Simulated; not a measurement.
# SrCu2Ge2: properties at the relaxed cell, part 2 of 2

The task, for SrCu2Ge2: relax it again with other functionals.

DFT PBE, scalar-relativistic, plane waves, PAW. The steps go on from the part before. Steps at another level of theory say so in their titles or inputs.

### 3 The cell under PBE+D3(BJ)

Contents of input.yaml:

```yaml
crystal:
  lattice:
    - [-2.1464488025, 2.1464488025, 5.1436671658]
    - [2.1464488025, -2.1464488025, 5.1436671658]
    - [2.1464488025, 2.1464488025, -5.1436671658]
  atoms:
    - { symbol: Sr, position: [0.0, 0.0, 0.0] }
    - { symbol: Cu, position: [0.25, 0.75, 0.5] }
    - { symbol: Cu, position: [0.75, 0.25, 0.5] }
    - { symbol: Ge, position: [0.6272152742, 0.6272152742, 0.0] }
    - { symbol: Ge, position: [0.3727847258, 0.3727847258, 0.0] }
basis:
  ecutwfc: 420
kpoints:
  mp_grid: { grid: [12, 12, 12] }
hamiltonian:
  xc: pbe
  dispersion: d3bj
scf:
  occupations: { method: gaussian, width: 0.1 }
output:
  forces: true
  stress: true
  eigenvalues: true
relax:
  adjacent_minimum: "off"
  f_tol: 0.005
  max_steps: 50
  cell: { stress_tol: 0.05 }
```

Command:

```console
dft run input.yaml --threads 1 --pin off --max-ram 2560MiB --backend cpu --events-out ev --progress --plain --runs-dir out
```

What it wrote:

```text
Warning: RAYON_NUM_THREADS=1 ignored (pool sized by the plan → 1); use --threads N
Engine: dft, x86_64-unknown-linux-gnu
Pseudopotentials: kind: paw
Pseudopotential: Sr, paw, valence charge 10, recommended cutoff 420 eV (normal), Sr.paw
Pseudopotential: Cu, paw, valence charge 19, recommended cutoff 420 eV (normal), Cu.paw
Pseudopotential: Ge, paw, valence charge 14, recommended cutoff 420 eV (normal), Ge.paw
Functional definition: PBE
  parameter kappa = 0.804
  parameter beta = 0.06672455060314922
  exchange = pbe_x(kappa = kappa, mu = beta*pi^2/3)
  correlation = pbe_c(beta = beta)
Crystal: 5 atoms, lattice volume = 94.792 Å³
Basis set: ecut = 420 eV, 1865 PW (Γ), exchange–correlation on 80×80×80 points (8 copies of the dense FFT grid, shifted against one another)
Bands: 46, of which v1, the nominal top of the filled ones, is band 38 counted from 1 (37 counted from 0)
Symmetry: 16 space group operations
Space group: I4/mmm (ITA 139), of the structure as read, at distance tolerance 4.6e-5 Å
k-points: 163 of 1728
Non-local potential: Sr, projectors of the file, l = 0: 3, l = 1: 2, l = 2: 2
Non-local potential: Cu, projectors of the file, l = 0: 3, l = 1: 2, l = 2: 3, l = 3: 1
Non-local potential: Ge, projectors of the file, l = 0: 2, l = 1: 2, l = 2: 3, l = 3: 1
PAW form: soft (Blöchl's): semilocal exchange-correlation on the pseudo side does not see the compensation charge
PAW one-centre angular grid: Sr, 110 points (default); XC on 64 Gauss nodes
PAW one-centre angular grid: Cu, 590 points (default); XC on 64 Gauss nodes
PAW one-centre angular grid: Ge, 590 points (default); XC on 64 Gauss nodes
Initial density: superposition of atomic densities (neutral atoms: chi_scale 0, normalization atom), corrected by the library's trained network
Initial wavefunctions: pseudopotential atomic-orbital guess
Functional: x = pbe(κ = 0.804, μ = 0.2195149727645171), c = pbe(β = 0.06672455060314922)
SCF iter   1: F=—  HF=-25388.375614 eV  |F-HF|=—  |Δ(HF+E_count)|=         —  Δρ=2.40e-3  dr2=6.20e-3  ethr=1.77e-3  ⟨swp⟩=7.0  Hψ=31080  notcnv=0  defer=79
preconditioner: auto → Kerker (q_TF=auto, 2.630 Å⁻¹)  [metal: Δε(μ)=0.020 eV  Ē_g=15.979 eV  σ=0.100 eV  W_gap=0.11  n_scr=32 (ndim 8)  ℏωp=29.0 eV  f_vac=0.000  D(μ)=1.75/eV (n_scr^D=10)]
SCF iter   2: F=—  HF=-25388.379713 eV  |F-HF|=—  |Δ(HF+E_count)|=   4.10e-3  Δρ=9.80e-4  dr2=5.36e-4  ethr=8.15e-6  ⟨swp⟩=2.1  Hψ=11490  notcnv=0  defer=101
SCF iter   3: F=—  HF=-25388.379669 eV  |F-HF|=—  |Δ(HF+E_count)|=   4.44e-5  Δρ=4.23e-4  dr2=1.95e-4  ethr=7.05e-7  ⟨swp⟩=2.5  Hψ=12183  notcnv=0  defer=101
SCF iter   4: F=—  HF=-25388.379694 eV  |F-HF|=—  |Δ(HF+E_count)|=   2.53e-5  Δρ=2.31e-4  dr2=7.15e-5  ethr=2.56e-7  ⟨swp⟩=1.5  Hψ=7114  notcnv=0  defer=101
SCF iter   5: F=—  HF=-25388.379690 eV  |F-HF|=—  |Δ(HF+E_count)|=   3.83e-6  Δρ=6.56e-5  dr2=8.98e-6  ethr=9.41e-8  ⟨swp⟩=2.0  Hψ=9633  notcnv=0  defer=101
SCF iter   6: F=—  HF=-25388.379690 eV  |F-HF|=—  |Δ(HF+E_count)|=   1.63e-7  Δρ=3.81e-5  dr2=2.99e-6  ethr=1.18e-8  ⟨swp⟩=2.1  Hψ=9627  notcnv=0  defer=101
SCF iter   7: F=—  HF=-25388.379690 eV  |F-HF|=—  |Δ(HF+E_count)|=   3.14e-7  Δρ=2.11e-5  dr2=1.27e-6  ethr=3.94e-9  ⟨swp⟩=2.0  Hψ=9027  notcnv=0  defer=101
SCF iter   8: F=—  HF=-25388.379689 eV  |F-HF|=—  |Δ(HF+E_count)|=   3.07e-7  Δρ=8.61e-6  dr2=2.30e-7  ethr=1.67e-9  ⟨swp⟩=2.6  Hψ=11012  notcnv=0  defer=101
SCF iter   9: F=—  HF=-25388.379689 eV  |F-HF|=—  |Δ(HF+E_count)|=   3.69e-8  Δρ=7.08e-6  dr2=1.05e-7  ethr=1.32e-10  ⟨swp⟩=9.0  Hψ=29992  notcnv=0
SCF iter  10: F=-25388.379689 eV  HF=-25388.379689 eV  |F-HF|=1.46e-11  |Δ(HF+E_count)|=   2.80e-8  Δρ=6.53e-7  dr2=5.48e-10  ethr=1.32e-10  ⟨swp⟩=4.2  Hψ=23800  notcnv=0
SCF 1 converged in 10 iterations: F = -25388.379689 eV  dr2 = 5.48e-10
relax step   1: F+E_penalty+E_count = -25388.37968920 eV  Δ(F+E_penalty+E_count) = +0.000e0 eV  max|allowed force component| = 9.074e-3 eV/Å  Δτ_max = 0.0000 Å  P = -3.423 GPa  Ω = 94.792 Å³  (10 SCF iters, dr2 threshold 1.00e-7 eV, accepted)
Crystal: 5 atoms, lattice volume = 90.798 Å³
Basis set: ecut = 420 eV, 1733 PW (Γ), exchange–correlation on 80×80×80 points (8 copies of the dense FFT grid, shifted against one another)
Initial density: handed on by an earlier stage of this run
Initial wavefunctions: those handed on with the density
iter 1 solved again at ethr=2.23e-4 eV; its pass at ethr=3.10e-3 eV (dr2=1.70e-1 eV) is discarded
SCF iter   1: F=—  HF=-25388.456102 eV  |F-HF|=—  |Δ(HF+E_count)|=         —  Δρ=1.40e-2  dr2=1.71e-1  ethr=2.23e-4  ⟨swp⟩=1.4  Hψ=33001  notcnv=0
preconditioner: auto → Kerker (q_TF=auto, 2.649 Å⁻¹)  [metal: Δε(μ)=0.014 eV  Ē_g=16.064 eV  σ=0.100 eV  W_gap=0.08  n_scr=32 (ndim 8)  ℏωp=29.7 eV  f_vac=0.000  D(μ)=1.74/eV (n_scr^D=10)]
SCF iter   2: F=—  HF=-25388.435638 eV  |F-HF|=—  |Δ(HF+E_count)|=   2.05e-2  Δρ=2.92e-3  dr2=2.05e-2  ethr=2.23e-4  ⟨swp⟩=2.0  Hψ=10233  notcnv=0
SCF iter   3: F=—  HF=-25388.431139 eV  |F-HF|=—  |Δ(HF+E_count)|=   4.50e-3  Δρ=2.34e-3  dr2=1.14e-2  ethr=2.70e-5  ⟨swp⟩=2.0  Hψ=9561  notcnv=0
SCF iter   4: F=—  HF=-25388.429232 eV  |F-HF|=—  |Δ(HF+E_count)|=   1.91e-3  Δρ=6.41e-4  dr2=9.74e-4  ethr=1.50e-5  ⟨swp⟩=2.0  Hψ=8654  notcnv=0
SCF iter   5: F=—  HF=-25388.429088 eV  |F-HF|=—  |Δ(HF+E_count)|=   1.44e-4  Δρ=1.65e-4  dr2=5.16e-5  ethr=1.28e-6  ⟨swp⟩=1.9  Hψ=9397  notcnv=0  defer=1
SCF iter   6: F=—  HF=-25388.429075 eV  |F-HF|=—  |Δ(HF+E_count)|=   1.30e-5  Δρ=8.68e-5  dr2=7.44e-6  ethr=6.79e-8  ⟨swp⟩=2.0  Hψ=12095  notcnv=0  defer=1
SCF iter   7: F=—  HF=-25388.429072 eV  |F-HF|=—  |Δ(HF+E_count)|=   2.55e-6  Δρ=3.93e-5  dr2=1.31e-6  ethr=9.79e-9  ⟨swp⟩=2.0  Hψ=12020  notcnv=0  defer=1
SCF iter   8: F=-25388.429071 eV  HF=-25388.429071 eV  |F-HF|=2.70e-8  |Δ(HF+E_count)|=   7.37e-7  Δρ=1.34e-5  dr2=1.76e-7  ethr=6.58e-10  ⟨swp⟩=8.0  Hψ=34266  notcnv=0
SCF 2 converged in 8 iterations: F = -25388.429071 eV  dr2 = 1.76e-7
relax step   2: F+E_penalty+E_count = -25388.42907129 eV  Δ(F+E_penalty+E_count) = -4.938e-2 eV  max|allowed force component| = 9.798e-2 eV/Å  Δτ_max = 0.0211 Å  P = -0.453 GPa  Ω = 90.798 Å³  energy of the carried Pulay correction = +1.063e-3 eV  (8 SCF iters, dr2 threshold 5.00e-7 eV, accepted)
Crystal: 5 atoms, lattice volume = 90.365 Å³
Basis set: ecut = 420 eV, 1725 PW (Γ), exchange–correlation on 80×80×80 points (8 copies of the dense FFT grid, shifted against one another)
iter 1 solved again at ethr=3.37e-6 eV; its pass at ethr=3.10e-3 eV (dr2=2.56e-3 eV) is discarded
SCF iter   1: F=—  HF=-25388.430915 eV  |F-HF|=—  |Δ(HF+E_count)|=         —  Δρ=1.85e-3  dr2=2.45e-3  ethr=3.37e-6  ⟨swp⟩=2.0  Hψ=28165  notcnv=0
preconditioner: auto → Kerker (q_TF=auto, 2.651 Å⁻¹)  [metal: Δε(μ)=0.005 eV  Ē_g=16.170 eV  σ=0.100 eV  W_gap=0.03  n_scr=32 (ndim 8)  ℏωp=29.7 eV  f_vac=0.000  D(μ)=1.73/eV (n_scr^D=10)]
SCF iter   2: F=—  HF=-25388.430599 eV  |F-HF|=—  |Δ(HF+E_count)|=   3.17e-4  Δρ=3.36e-4  dr2=1.57e-4  ethr=3.22e-6  ⟨swp⟩=2.0  Hψ=9063  notcnv=0
SCF iter   3: F=—  HF=-25388.430525 eV  |F-HF|=—  |Δ(HF+E_count)|=   7.41e-5  Δρ=2.81e-4  dr2=1.06e-4  ethr=2.06e-7  ⟨swp⟩=2.0  Hψ=9289  notcnv=0
SCF iter   4: F=—  HF=-25388.430508 eV  |F-HF|=—  |Δ(HF+E_count)|=   1.70e-5  Δρ=7.06e-5  dr2=7.00e-6  ethr=1.40e-7  ⟨swp⟩=2.0  Hψ=9153  notcnv=0
SCF iter   5: F=—  HF=-25388.430508 eV  |F-HF|=—  |Δ(HF+E_count)|=   7.64e-7  Δρ=1.85e-5  dr2=6.44e-7  ethr=9.21e-9  ⟨swp⟩=2.0  Hψ=9758  notcnv=0
SCF iter   6: F=-25388.430508 eV  HF=-25388.430508 eV  |F-HF|=1.14e-7  |Δ(HF+E_count)|=   1.94e-8  Δρ=7.28e-6  dr2=6.35e-8  ethr=6.58e-10  ⟨swp⟩=6.5  Hψ=32322  notcnv=0
SCF 3 converged in 6 iterations: F = -25388.430508 eV  dr2 = 6.35e-8
relax step   3: F+E_penalty+E_count = -25388.43050836 eV  Δ(F+E_penalty+E_count) = -1.437e-3 eV  max|allowed force component| = 2.810e-2 eV/Å  Δτ_max = 0.0055 Å  P = -0.023 GPa  Ω = 90.365 Å³  energy of the carried Pulay correction = +1.181e-3 eV  (6 SCF iters, dr2 threshold 5.00e-7 eV, accepted)
Crystal: 5 atoms, lattice volume = 90.364 Å³
iter 1 solved again at ethr=2.02e-8 eV; its pass at ethr=3.10e-3 eV (dr2=1.53e-5 eV) is discarded
SCF iter   1: F=—  HF=-25388.430603 eV  |F-HF|=—  |Δ(HF+E_count)|=         —  Δρ=1.88e-4  dr2=1.48e-5  ethr=2.02e-8  ⟨swp⟩=3.0  Hψ=32835  notcnv=0
preconditioner: auto → Kerker (q_TF=auto, 2.651 Å⁻¹)  [metal: Δε(μ)=0.006 eV  Ē_g=16.182 eV  σ=0.100 eV  W_gap=0.04  n_scr=32 (ndim 8)  ℏωp=29.7 eV  f_vac=0.000  D(μ)=1.73/eV (n_scr^D=10)]
SCF iter   2: F=—  HF=-25388.430586 eV  |F-HF|=—  |Δ(HF+E_count)|=   1.79e-5  Δρ=9.04e-5  dr2=5.32e-6  ethr=1.95e-8  ⟨swp⟩=2.0  Hψ=8467  notcnv=0
SCF iter   3: F=—  HF=-25388.430585 eV  |F-HF|=—  |Δ(HF+E_count)|=   3.71e-7  Δρ=4.69e-5  dr2=1.74e-6  ethr=7.00e-9  ⟨swp⟩=2.0  Hψ=8974  notcnv=0
SCF iter   4: F=—  HF=-25388.430585 eV  |F-HF|=—  |Δ(HF+E_count)|=   3.99e-7  Δρ=1.68e-5  dr2=3.98e-7  ethr=2.29e-9  ⟨swp⟩=2.0  Hψ=11912  notcnv=0
iter 5 did not close the SCF: its close was put off for the readings that it lacked (scf_convergence_deferred on its scf_iter line)
SCF iter   5: F=-25388.430585 eV  HF=-25388.430585 eV  |F-HF|=3.38e-8  |Δ(HF+E_count)|=   6.38e-8  Δρ=3.65e-6  dr2=2.29e-8  ethr=5.24e-10  ⟨swp⟩=2.0  Hψ=8923  notcnv=0
SCF iter   6: F=-25388.430585 eV  HF=-25388.430585 eV  |F-HF|=3.98e-9  |Δ(HF+E_count)|=   7.37e-9  Δρ=1.76e-6  dr2=4.54e-9  ethr=3.01e-11  ⟨swp⟩=2.4  Hψ=26542  notcnv=0
SCF 4 converged in 6 iterations: F = -25388.430585 eV  dr2 = 4.54e-9
relax step   4: F+E_penalty+E_count = -25388.43058475 eV  Δ(F+E_penalty+E_count) = -7.639e-5 eV  max|allowed force component| = 2.948e-4 eV/Å  Δτ_max = 0.0027 Å  P = +0.000 GPa  Ω = 90.364 Å³  energy of the carried Pulay correction = +1.182e-3 eV  (6 SCF iters, dr2 threshold 4.93e-8 eV, accepted)
Initial wavefunctions: pseudopotential atomic-orbital guess (no wavefunctions were taken with the density)
iter 1 solved again at ethr=3.08e-6 eV; its pass at ethr=3.10e-3 eV (dr2=2.34e-3 eV) is discarded
SCF iter   1: F=—  HF=-25388.429271 eV  |F-HF|=—  |Δ(HF+E_count)|=         —  Δρ=6.91e-5  dr2=6.05e-7  ethr=3.08e-6  ⟨swp⟩=3.2  Hψ=47535  notcnv=0
eigensolver tolerance schedule: the retry pair's looser diagonalisation over-reported the residual by 3866.11 of it (diagonalisation noise at an unbounded share of the residual, at the tolerance the schedule requests for it); recorded, not acted on — ethr = c·dr2/N_el stays at c = 1.0e-1
preconditioner: auto → Kerker (q_TF=auto, 2.651 Å⁻¹)  [metal: Δε(μ)=0.006 eV  Ē_g=16.182 eV  σ=0.100 eV  W_gap=0.03  n_scr=32 (ndim 8)  ℏωp=29.7 eV  f_vac=0.000  D(μ)=1.73/eV (n_scr^D=10)]
SCF iter   2: F=—  HF=-25388.429258 eV  |F-HF|=—  |Δ(HF+E_count)|=   1.34e-5  Δρ=6.82e-5  dr2=2.52e-6  ethr=7.96e-10  ⟨swp⟩=3.2  Hψ=18978  notcnv=0
SCF iter   3: F=—  HF=-25388.429258 eV  |F-HF|=—  |Δ(HF+E_count)|=   1.23e-7  Δρ=2.14e-5  dr2=2.07e-7  ethr=7.96e-10  ⟨swp⟩=2.0  Hψ=10013  notcnv=0
SCF iter   4: F=—  HF=-25388.429258 eV  |F-HF|=—  |Δ(HF+E_count)|=   7.01e-8  Δρ=2.51e-6  dr2=6.15e-9  ethr=2.72e-10  ⟨swp⟩=2.0  Hψ=13093  notcnv=0
SCF iter   5: F=—  HF=-25388.429258 eV  |F-HF|=—  |Δ(HF+E_count)|=   7.22e-9  Δρ=2.44e-6  dr2=2.78e-9  ethr=8.09e-12  ⟨swp⟩=2.0  Hψ=13687  notcnv=0
SCF iter   6: F=—  HF=-25388.429258 eV  |F-HF|=—  |Δ(HF+E_count)|=  6.62e-10  Δρ=7.03e-7  dr2=1.70e-10  ethr=3.65e-12  ⟨swp⟩=2.0  Hψ=12219  notcnv=0
SCF iter   7: F=-25388.429258 eV  HF=-25388.429258 eV  |F-HF|=1.82e-11  |Δ(HF+E_count)|=  9.82e-11  Δρ=1.50e-7  dr2=2.07e-11  ethr=1.00e-12  ⟨swp⟩=5.1  Hψ=27520  notcnv=0
SCF 5 converged in 7 iterations: F = -25388.429258 eV  dr2 = 2.07e-11
relax step   5: F+E_penalty+E_count = -25388.42925787 eV  Δ(F+E_penalty+E_count) = +1.327e-3 eV  max|allowed force component| = 3.817e-4 eV/Å  Δτ_max = 0.0000 Å  P = +0.011 GPa  Ω = 90.364 Å³  stress off target by 1.44e-2 GPa  SCF on the basis re-selected at this cell (its energy is not comparable with the rows above)  (7 SCF iters)
basis re-selected at this cell: Δ(F+E_penalty+E_count) = +1.327e-3 eV, ΔP = +0.010 GPa vs the last step (what re-selecting the basis moved, of the pressure what is left beyond the Pulay correction that the steps carried, after the strain that the cell walked since its last selection, with what the two solves' SCF thresholds leave and, on support functions, any second-order correction that the steps lacked; it is no measure of the basis error at this ecutwfc). This SCF's stress stands 1.44e-2 GPa from its target on what of the cell is left free (relax.cell.stress_tol is 5.00e-2 GPa) and its largest allowed force component is 3.82e-4 eV/Å (relax.f_tol is 5.00e-3 eV/Å): within both
SCF converged after 7 iterations
Free energy (F): -25388.429258 eV
Harris-Foulkes:  -25388.429258 eV  (|F-HF|=1.82e-11)
Internal energy: -25388.420603 eV  (E = F + TS)
E sigma→0 (E₀):  -25388.424931 eV
Entropy (-TS):   -0.008654 eV (-1.731 meV/atom)
Fermi energy:    12.061574 eV
--- Per-component energies (eV) ---
  E_band       = -1148.987663
  E_kinetic    = 1071.659541
  E_local      = -15886.599500  (includes V_loc(G=0)·N_el)
  E_nonlocal   = 1817.562075
  E_hartree    = 6971.688028
  E_xc         = -505.859809
  E_vxc        = -525.569313  (∫ρ·V_xc dr)
  E_paw        = -10059.657659  (= ΣΔE_a)
  E_vpaw       = -1569.417937  (= ΣTr[D̂ρ^β])
  E_aug_tail   = 0.001360  (compensation charges beyond the density's cutoff)
  E_ewald      = -8795.148411
  E_disp       = -2.066229  (pairwise vdW)
  E_smearing   = -0.008654  (= −TS)
  E_closure    = 0.000000  (closes the sum)
  Σ components = -25388.429258   (vs F -25388.429258, Δ=0.00e0)
--- Forces (eV/Å), atoms counted from 1 ---
  atom   1  Sr    -0.00000000     0.00000000    -0.00000000
  atom   2  Cu    -0.00000000     0.00000000    -0.00000000
  atom   3  Cu     0.00000000     0.00000000     0.00000000
  atom   4  Ge    -0.00000000    -0.00000000    -0.00038169
  atom   5  Ge     0.00000000     0.00000000     0.00038169
  max |Σ_I F_I| component: 3.47e-17 eV/Å
--- Stress (GPa, compression-positive) ---
        0.014425      -0.000000       0.000000
       -0.000000       0.014425      -0.000000
       -0.000000      -0.000000       0.003526
  P = ⅓ Tr σ = 0.0108 GPa (0.108 kbar)
--- Band table (eV; the first three rows and the last of 163) ---
  k-point 0: bands = ["-100.8461", "-100.8453", "-58.2308", "-58.2295", "-58.2125", "-58.2125", "-58.2049", "-58.2049", "-22.5903", "-12.1774", "-12.1135", "-12.1135", "-12.0545", "-12.0530", "-12.0530", "-12.0489", "-12.0436", "-12.0307", "-12.0121", "-4.7293", "-4.6601", "-4.6601", "1.1390", "4.7511", "6.8276", "8.2681", "8.2681", "8.4282", "8.9832", "8.9832", "9.0104", "9.1616", "9.3311", "9.5332", "9.6804", "10.7048", "10.7048", "12.8785", "13.2346", "13.2346", "14.3594", "15.5031", "15.9638", "16.7438", "18.0371", "18.9725"]
  k-point 1: bands = ["-100.8461", "-100.8453", "-58.2308", "-58.2296", "-58.2125", "-58.2119", "-58.2054", "-58.2048", "-22.5893", "-12.1774", "-12.1139", "-12.1136", "-12.0542", "-12.0533", "-12.0527", "-12.0485", "-12.0437", "-12.0309", "-12.0118", "-4.7263", "-4.6781", "-4.6697", "1.2515", "4.7220", "6.9080", "8.1706", "8.2969", "8.4726", "8.8057", "8.9404", "9.1471", "9.2243", "9.3019", "9.5127", "9.5176", "10.5191", "10.7125", "12.2490", "12.6653", "14.0652", "14.9668", "15.5305", "16.3408", "17.3184", "17.9571", "18.9646"]
  k-point 2: bands = ["-100.8460", "-100.8454", "-58.2307", "-58.2297", "-58.2126", "-58.2104", "-58.2070", "-58.2047", "-22.5866", "-12.1774", "-12.1152", "-12.1139", "-12.0539", "-12.0534", "-12.0520", "-12.0472", "-12.0438", "-12.0316", "-12.0109", "-4.7212", "-4.7183", "-4.6961", "1.5566", "4.6550", "7.0641", "8.0009", "8.3805", "8.5539", "8.6313", "8.6909", "9.1168", "9.2264", "9.2275", "9.4062", "9.4537", "10.3162", "10.7186", "11.6473", "11.8946", "15.2389", "15.7420", "16.3781", "16.5471", "17.7445", "17.8750", "18.0267"]
  k-point 162: bands = ["-100.8461", "-100.8453", "-58.2309", "-58.2296", "-58.2125", "-58.2125", "-58.2049", "-58.2049", "-22.5899", "-12.1799", "-12.1186", "-12.1186", "-12.0575", "-12.0477", "-12.0477", "-12.0459", "-12.0391", "-12.0352", "-12.0088", "-4.7814", "-4.6618", "-4.6618", "2.3891", "2.5569", "7.5912", "8.2789", "8.2789", "8.4367", "8.6685", "8.8750", "8.8750", "8.9880", "9.3314", "9.6803", "10.6118", "10.6118", "12.4970", "12.7558", "14.0674", "14.1458", "14.7002", "14.7002", "16.7343", "17.0717", "17.4379", "17.6672"]
--- Relaxed structure (4 steps of the walk, 4 accepted, 1 SCFs on fresh bases) ---
  F+E_penalty+E_count = -25388.42925787 eV   max|allowed force component| = 3.817e-4 eV/Å   (the final SCF, on the basis selected at the relaxed cell)
  cell:  # Å, volume = 90.3635 Å³
    - [-2.1102501985226807, 2.1102501985226807, 5.073003941743796]
    - [2.1102501985226807, -2.1102501985226807, 5.073003941743796]
    - [2.1102501985226807, 2.1102501985226807, -5.073003941743796]
  atoms:
    - { symbol: Sr, position: [-7.58822002889209e-20, -7.588220028892093e-20, -6.51392196736107e-35] }
    - { symbol: Cu, position: [0.25, 0.75, 0.49999999999999994] }
    - { symbol: Cu, position: [0.75, 0.25, 0.49999999999999994] }
    - { symbol: Ge, position: [0.6259593472012721, 0.6259593472012721, -3.701073772703089e-35] }
    - { symbol: Ge, position: [0.37404065279872795, 0.37404065279872795, -3.830317613057925e-35] }
```

Run time: 4 min. Hardware: 1 thread of AMD EPYC 7R43 (Zen 3), shared host; peak memory 0.83 GiB.

The steps of the relaxation:

```
step  E - E(step 1) (eV/cell)  largest force component (eV/Å)  pressure (GPa)  volume (Å³)
   1                   0.0000                          0.0091           -3.42        94.79
   2                  -0.0494                          0.0980           -0.45        90.80
   3                  -0.0508                          0.0281           -0.02        90.37
   4                  -0.0509                          0.0003            0.00        90.36
   5                  -0.0496                          0.0004            0.01        90.36
```

Step 1 is the start. Step 5 repeats the geometry before it on a plane-wave basis chosen anew for that cell, so its energy need not be comparable with the rows above.

Lengths and angles in the start's conventional setting:

|  | before | after | change |
| --- | --- | --- | --- |
| a (Å) | 4.293 | 4.221 | -1.7 % |
| b (Å) | 4.293 | 4.221 | -1.7 % |
| c (Å) | 10.287 | 10.146 | -1.4 % |
| volume (Å³/atom) | 18.96 | 18.07 | -4.7 % |
| shortest distance (Å) | 2.491 | 2.457 | -1.3 % |
| space group (0.01 Å) | I4/mmm | I4/mmm | same |

Forces and stress were held to the start's 16 operations: a distortion of lower symmetry was not tested.

### 4 One structure, several functionals

Lengths are those of the vectors of the cell that was run.

```tsv
functional	a (Å)	b (Å)	c (Å)	volume (Å³/atom)	against the listed cell	gap on the mesh (eV)
PBE	5.973	5.973	5.973	18.96	+2.9 %	0.00
LDA	5.801	5.801	5.801	17.34	-5.9 %	0.00
PBE+D3(BJ)	5.886	5.886	5.886	18.07	-1.9 %	0.00
```

### 5 Conclusions

This closing draws on all 2 parts.

The volumes rise in the order LDA, PBE+D3(BJ), PBE, over 9.3 %.
